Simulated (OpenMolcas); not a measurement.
**Rh³⁺ among point charges: CASSCF and CASPT2 levels and susceptibility**

Aim: the splitting of the states of Rh³⁺ in the field of 6 point charges, its lowest levels with spin-orbit coupling and its magnetic susceptibility.

Program: OpenMolcas 26.06. Level of theory: state-averaged CASSCF and CASPT2, spin-orbit coupling by RASSI with atomic mean-field integrals. These are calculated values, not measurements, unless marked.

### 1 What is computed

| Item | Value |
| --- | --- |
| Species | Rh³⁺ (rhodium, Z = 45, 42 electrons) |
| Basis | ANO-RCC-VDZP [6s5p3d1f], 43 functions |
| Scalar Hamiltonian | DKH2, point nucleus |
| Inactive shells | 1s 2s 2p 3s 3p 3d 4s 4p |
| Active space | 6 electrons in 5 orbitals (4d) |
| Some configurations of this space | 4d⁶ |
| Orbitals | optimised for each spin and parity, averaged over all roots |

The outer shells:

4d6
```
4d [↑↓][↑ ][↑ ][↑ ][↑ ]
```

The ion sits among 6 point charges of -1.7 e arranged as a trigonal prism (D3h), 2.02 Å from the ion, with a polar angle of 59.9° against the regular 49.1°.

Each step is its own input file, run in one work folder so that later steps find the files of earlier ones. Labels, J, g values, rates, χT and fits are worked out afterwards by a script from the matrices that RASSI stores.

### 2 GATEWAY and SEWARD: basis and integrals

File a.inp:

```
&GATEWAY
Coord
1

Rh 0.0 0.0 0.0
Basis=ANO-RCC-VDZP
Group=NoSym
NoMove
AngMom=0.0 0.0 0.0
AMFI
XField
6 Angstrom 0
1.747641 0.000000 1.012991 -1.700000
-0.873821 1.513502 1.012991 -1.700000
-0.873821 -1.513502 1.012991 -1.700000
1.747641 0.000000 -1.012991 -1.700000
-0.873821 1.513502 -1.012991 -1.700000
-0.873821 -1.513502 -1.012991 -1.700000
&SEWARD
```

The run is started by

```sh
$ OMP_NUM_THREADS=1 MOLCAS_MEM=1689 MOLCAS_PROJECT=a pymolcas a.inp > a.log
```

The log of the run:

```text
Basis set label: RH.ANO-RCC...6S5P3D1F.

      Electronic valence basis set:
      ------------------
      Associated Effective Charge  45.000000 au
      Associated Actual Charge     45.000000 au
      Nuclear Model: Point charge

      Shell  nPrim  nBasis  Cartesian Spherical Contaminant
         s      21       6        X
         p      18       5        X
         d      13       3                 X
         f       6       1                 X
                  Relativistic Douglas-Kroll-Hess integrals:
                    - DKH order of Hamiltonian: 2
                    - DKH order of Properties : 0
                  Atomic mean-field integrals
```

### 3 Reference wave functions, quintets, 5 roots

File a.inp:

```
&RASSCF
FileOrb=start.orb
Symmetry=1
Spin=5
nActEl=6 0 0
Inactive=18
Ras2=5
CIRoot=5 5 1
SDav=5
CIMx=300
Iter=120 100
PrWF=0.3
OrbListing=Nothing
MaxOrb=0
>>> COPY $Project.JobIph JOB001
```

The run is started by

```sh
$ OMP_NUM_THREADS=1 MOLCAS_MEM=1689 MOLCAS_PROJECT=a pymolcas a.inp > a.log
```

start.orb holds the contracted functions of the basis, ordered by shell, or the orbitals of the step before.

The log of the run, cut to the lines that bear on the results:

```text
[...]
      Number of active orbitals                  5
[...]
      Spin quantum number                      2.0
[...]
      Active orbitals                            5
[...]
      Number of CSFs                             5
      Number of root(s) required                 5
[...]
      Convergence after  9 iterations
[...]
      Natural orbitals and occupation numbers for root  1
      sym 1:   1.000000   1.000000   2.000000   1.000000   1.000000
      Natural orbitals and occupation numbers for root  2
      sym 1:   1.000000   2.000000   1.000000   1.000000   1.000000
      Natural orbitals and occupation numbers for root  3
      sym 1:   1.000000   1.000000   2.000000   1.000000   1.000000
::    RASSCF root number  1 Total energy:  -4786.58798503
::    RASSCF root number  2 Total energy:  -4786.55922886
::    RASSCF root number  3 Total energy:  -4786.55922880
::    RASSCF root number  4 Total energy:  -4786.55282902
::    RASSCF root number  5 Total energy:  -4786.55282902
```

### 4 CASSCF: triplets, 45 roots

File a.inp:

```
&RASSCF
FileOrb=start.orb
Symmetry=1
Spin=3
nActEl=6 0 0
Inactive=18
Ras2=5
CIRoot=45 45 1
SDav=45
CIMx=300
Iter=120 100
PrWF=0.3
OrbListing=Nothing
MaxOrb=0
>>> COPY $Project.JobIph JOB002
```

The run is started by

```sh
$ OMP_NUM_THREADS=1 MOLCAS_MEM=1689 MOLCAS_PROJECT=a pymolcas a.inp > a.log
```

The log of the run, cut to the lines that bear on the results:

```text
[...]
      Number of active orbitals                  5
[...]
      Spin quantum number                      1.0
[...]
      Active orbitals                            5
[...]
      Number of CSFs                            45
      Number of root(s) required                45
[...]
      Convergence after  7 iterations
[...]
      Natural orbitals and occupation numbers for root  1
      sym 1:   1.030113   0.999792   1.000208   1.939772   1.030114
      Natural orbitals and occupation numbers for root  2
      sym 1:   1.030143   1.000208   0.999792   1.939772   1.030085
      Natural orbitals and occupation numbers for root  3
      sym 1:   1.199990   0.820407   0.820405   1.959206   1.199992
::    RASSCF root number  1 Total energy:  -4786.49581193
::    RASSCF root number  2 Total energy:  -4786.49581193
::    RASSCF root number  3 Total energy:  -4786.49412913
[...]
::    RASSCF root number 27 Total energy:  -4786.45056330
::    RASSCF root number 28 Total energy:  -4786.44199402
::    RASSCF root number 29 Total energy:  -4786.43923417
::    RASSCF root number 30 Total energy:  -4786.43903245
```

### 5 Reference wave functions, singlets, 50 roots

File a.inp:

```
&RASSCF
FileOrb=start.orb
Symmetry=1
Spin=1
nActEl=6 0 0
Inactive=18
Ras2=5
CIRoot=50 50 1
SDav=50
CIMx=300
Iter=120 100
PrWF=0.3
OrbListing=Nothing
MaxOrb=0
>>> COPY $Project.JobIph JOB003
```

The run is started by

```sh
$ OMP_NUM_THREADS=1 MOLCAS_MEM=1689 MOLCAS_PROJECT=a pymolcas a.inp > a.log
```

The log of the run, cut to the lines that bear on the results:

```text
[...]
      Number of active orbitals                  5
[...]
      Spin quantum number                      0.0
[...]
      Active orbitals                            5
[...]
      Number of CSFs                            50
      Number of root(s) required                50
[...]
      Convergence after  7 iterations
[...]
      Natural orbitals and occupation numbers for root  1
      sym 1:   1.999993   0.999798   1.000207   1.000207   0.999796
      Natural orbitals and occupation numbers for root  2
      sym 1:   1.999988   1.000001   1.000006   0.999999   1.000006
      Natural orbitals and occupation numbers for root  3
      sym 1:   1.934249   0.796562   1.236314   1.236314   0.796561
::    RASSCF root number  1 Total energy:  -4786.45774182
::    RASSCF root number  2 Total energy:  -4786.45773378
::    RASSCF root number  3 Total energy:  -4786.44898990
[...]
::    RASSCF root number 27 Total energy:  -4786.39146032
::    RASSCF root number 28 Total energy:  -4786.39130718
::    RASSCF root number 29 Total energy:  -4786.38870111
::    RASSCF root number 30 Total energy:  -4786.38870107
```

### 6 RASSI: spin-orbit coupling between the states

File a.inp:

```
&RASSI
NrOfJobIphs=3 5 45 50
1 2 3 4 5
1 2 3 4 5 6 7 8 9 10 11 12 13 14 15 16 17 18 19 20 21 22 23 24 25 26 27
28 29 30 31 32 33 34 35 36 37 38 39 40 41 42 43 44 45
1 2 3 4 5 6 7 8 9 10 11 12 13 14 15 16 17 18 19 20 21 22 23 24 25 26 27
28 29 30 31 32 33 34 35 36 37 38 39 40 41 42 43 44 45 46 47 48 49 50
IphNames
JOB001
JOB002
JOB003
EJob
SpinOrbit
DIPRint=1.0
SOCoupling=1000.0
Subsets=2
Property=9
'ANGMOM' 1 'ANGMOM' 2 'ANGMOM' 3 'MLTPL  1' 1 'MLTPL  1' 2 'MLTPL  1' 3
'AMFI' 1 'AMFI' 2 'AMFI' 3
SOProperty=3
'ANGMOM' 1 'ANGMOM' 2 'ANGMOM' 3
```

The run is started by

```sh
$ OMP_NUM_THREADS=1 MOLCAS_MEM=1689 MOLCAS_PROJECT=a pymolcas a.inp > a.log
```

The log of the run, cut to the lines that bear on the results:

```text
SPIN-FREE ENERGIES:
  (Shifted by EMIN (a.u.) =      -4786.5879850307)
 SF State       Relative EMIN(au)   Rel lowest level(eV)    D:o, cm**(-1)      L_eff
     1             0.0000000000        0.0000000000              0.0000         2.0
     2             0.0287561730        0.7824953313           6311.2505         2.0
     3             0.0287562298        0.7824968758           6311.2629         2.0
     4             0.0351560127        0.9566438411           7715.8529         2.0
     5             0.0351560134        0.9566438590           7715.8531         2.0
     6             0.0921730982        2.5081577755          20229.6567         4.8
     7             0.0921730982        2.5081577755          20229.6567         4.8
     8             0.0938558998        2.5539491399          20598.9890         4.7
     9             0.0941997059        2.5633045820          20674.4457         4.7
    10             0.1032170134        2.8086780188          22653.5160         4.3
[...]
Eigenvalues of complex Hamiltonian:
   -----------------------------------
  (Shifted by EMIN (a.u.) =      -4786.5879850307)
 SO State       Relative EMIN(au)   Rel lowest level(eV)    D:o, cm**(-1)     J-value
     1            -0.0031222373        0.0000000000              0.0000         3.5
     2            -0.0027684621        0.0096267124             77.6447         3.3
     3            -0.0027684597        0.0096267768             77.6452         3.3
     4            -0.0017397369        0.0376197523            303.4238         2.6
     5            -0.0017397369        0.0376197523            303.4238         2.6
     6             0.0221888242        0.6887490697           5555.1359         2.7
     7             0.0221894719        0.6887666951           5555.2780         2.7
     8             0.0242338893        0.7443981257           6003.9758         3.0
     9             0.0242338894        0.7443981295           6003.9758         3.0
    10             0.0265623053        0.8077575540           6515.0040         3.0
    11             0.0265623515        0.8077588108           6515.0142         3.0
[...]
```

These steps took 25 s in all on 1 thread of Intel Xeon Platinum 8488C (Sapphire Rapids), shared host.

Spin-free states, with their symmetry labels:

| state | degeneracy | E (cm-1) | free-ion L (%) |
| --- | --- | --- | --- |
| 5A1 | 1 | 0 | D (100) |
| 5E | 2 | 6311 | D (100) |
| 5E | 2 | 7716 | D (100) |
| 3E | 2 | 20230 | H (81) |
| 3A2 | 1 | 20599 | H (81) |
| 3A1 | 1 | 20674 | H (81) |
| 3E | 2 | 22654 | H (60) |
| 3A2 | 1 | 23327 | P (53) |
| 3E | 2 | 23806 | P (50) |
| 3E | 2 | 24879 | H (100) |
| 3A1 | 1 | 25307 | G (86) |
| 3A2 | 1 | 25532 | H (81) |
| 3E | 2 | 26100 | H (52) |
| 3E | 2 | 26932 | F (57) |
| 3E | 2 | 27008 | F (76) |
| 3A1 | 1 | 27406 | F (52) |
| 3A2 | 1 | 27435 | F (53) |
| 1A1 | 1 | 28585 | I (100) |
| 1A2 | 1 | 28587 | I (100) |
| 3E | 2 | 28989 | P (44) |
| 3E | 2 | 30061 | G (92) |
| 3E | 2 | 30161 | G (83) |
| 1A1 | 1 | 30506 | I (68) |
| 1E | 2 | 31173 | I (68) |

With spin-orbit coupling:

| E (cm-1) | Degeneracy | Label | 2S+1 | g |
| --- | --- | --- | --- | --- |
| 0.0 | 1 | A1 | 5 |  |
| 77.6 | 2 | E | 5 | 0.00 0.00 3.96 |
| 303.4 | 2 | E | 5 | 0.00 0.00 7.94 |
| 5555 | 1 | A1 | 5 |  |
| 5555 | 1 | A2 | 5 |  |
| 6004 | 2 | E | 5 | 0.00 0.00 5.72 |
| 6515 | 2 | E | 5 | 0.00 0.00 1.83 |
| 6571 | 2 | E | 5 | 0.00 0.00 11.93 |
| 6954 | 1 | A2 | 5 |  |
| 7106 | 1 | A1 | 5 |  |
| 7532 | 2 | E | 5 | 0.00 0.00 5.94 |
| 7753 | 1 | A1 | 5 |  |
| 7754 | 1 | A2 | 5 |  |
| 8485 | 2 | E | 5 | 0.00 0.00 4.28 |
| 9077 | 2 | E | 5 | 0.00 0.00 0.22 |
| 9578 | 1 | A2 | 5 |  |
| 9580 | 1 | A1 | 5 |  |
| 20162 | 1 | A1 | 3 |  |
| 20176 | 1 | A2 | 3 |  |
| 20293 | 2 | E | 3 | 0.00 0.00 8.10 |
| 20474 | 2 | E | 3 | 0.00 0.00 11.82 |
| 20693 | 1 | A1 | 3 |  |
| 20747 | 1 | A2 | 3 |  |
| 20847 | 2 | E | 3 | 0.00 0.00 9.12 |

The table of states holds 24 of 67 computed; the rest, higher up, is left out. Labels of spin-orbit levels are those of the rotation subgroup (D3 for D3h). Principal g values are given for doublets only; a zero marks a field direction without first-order Zeeman splitting.

Powder χT (cm³ K/mol): 0.14 at 2 K, 0.36 at 5 K, 0.71 at 10 K, 1.41 at 20 K, 2.77 at 50 K, 3.38 at 100 K, 3.57 at 150 K, 3.65 at 200 K, 3.70 at 250 K, 3.72 at 300 K.

(Continued in part 2 of 2.)
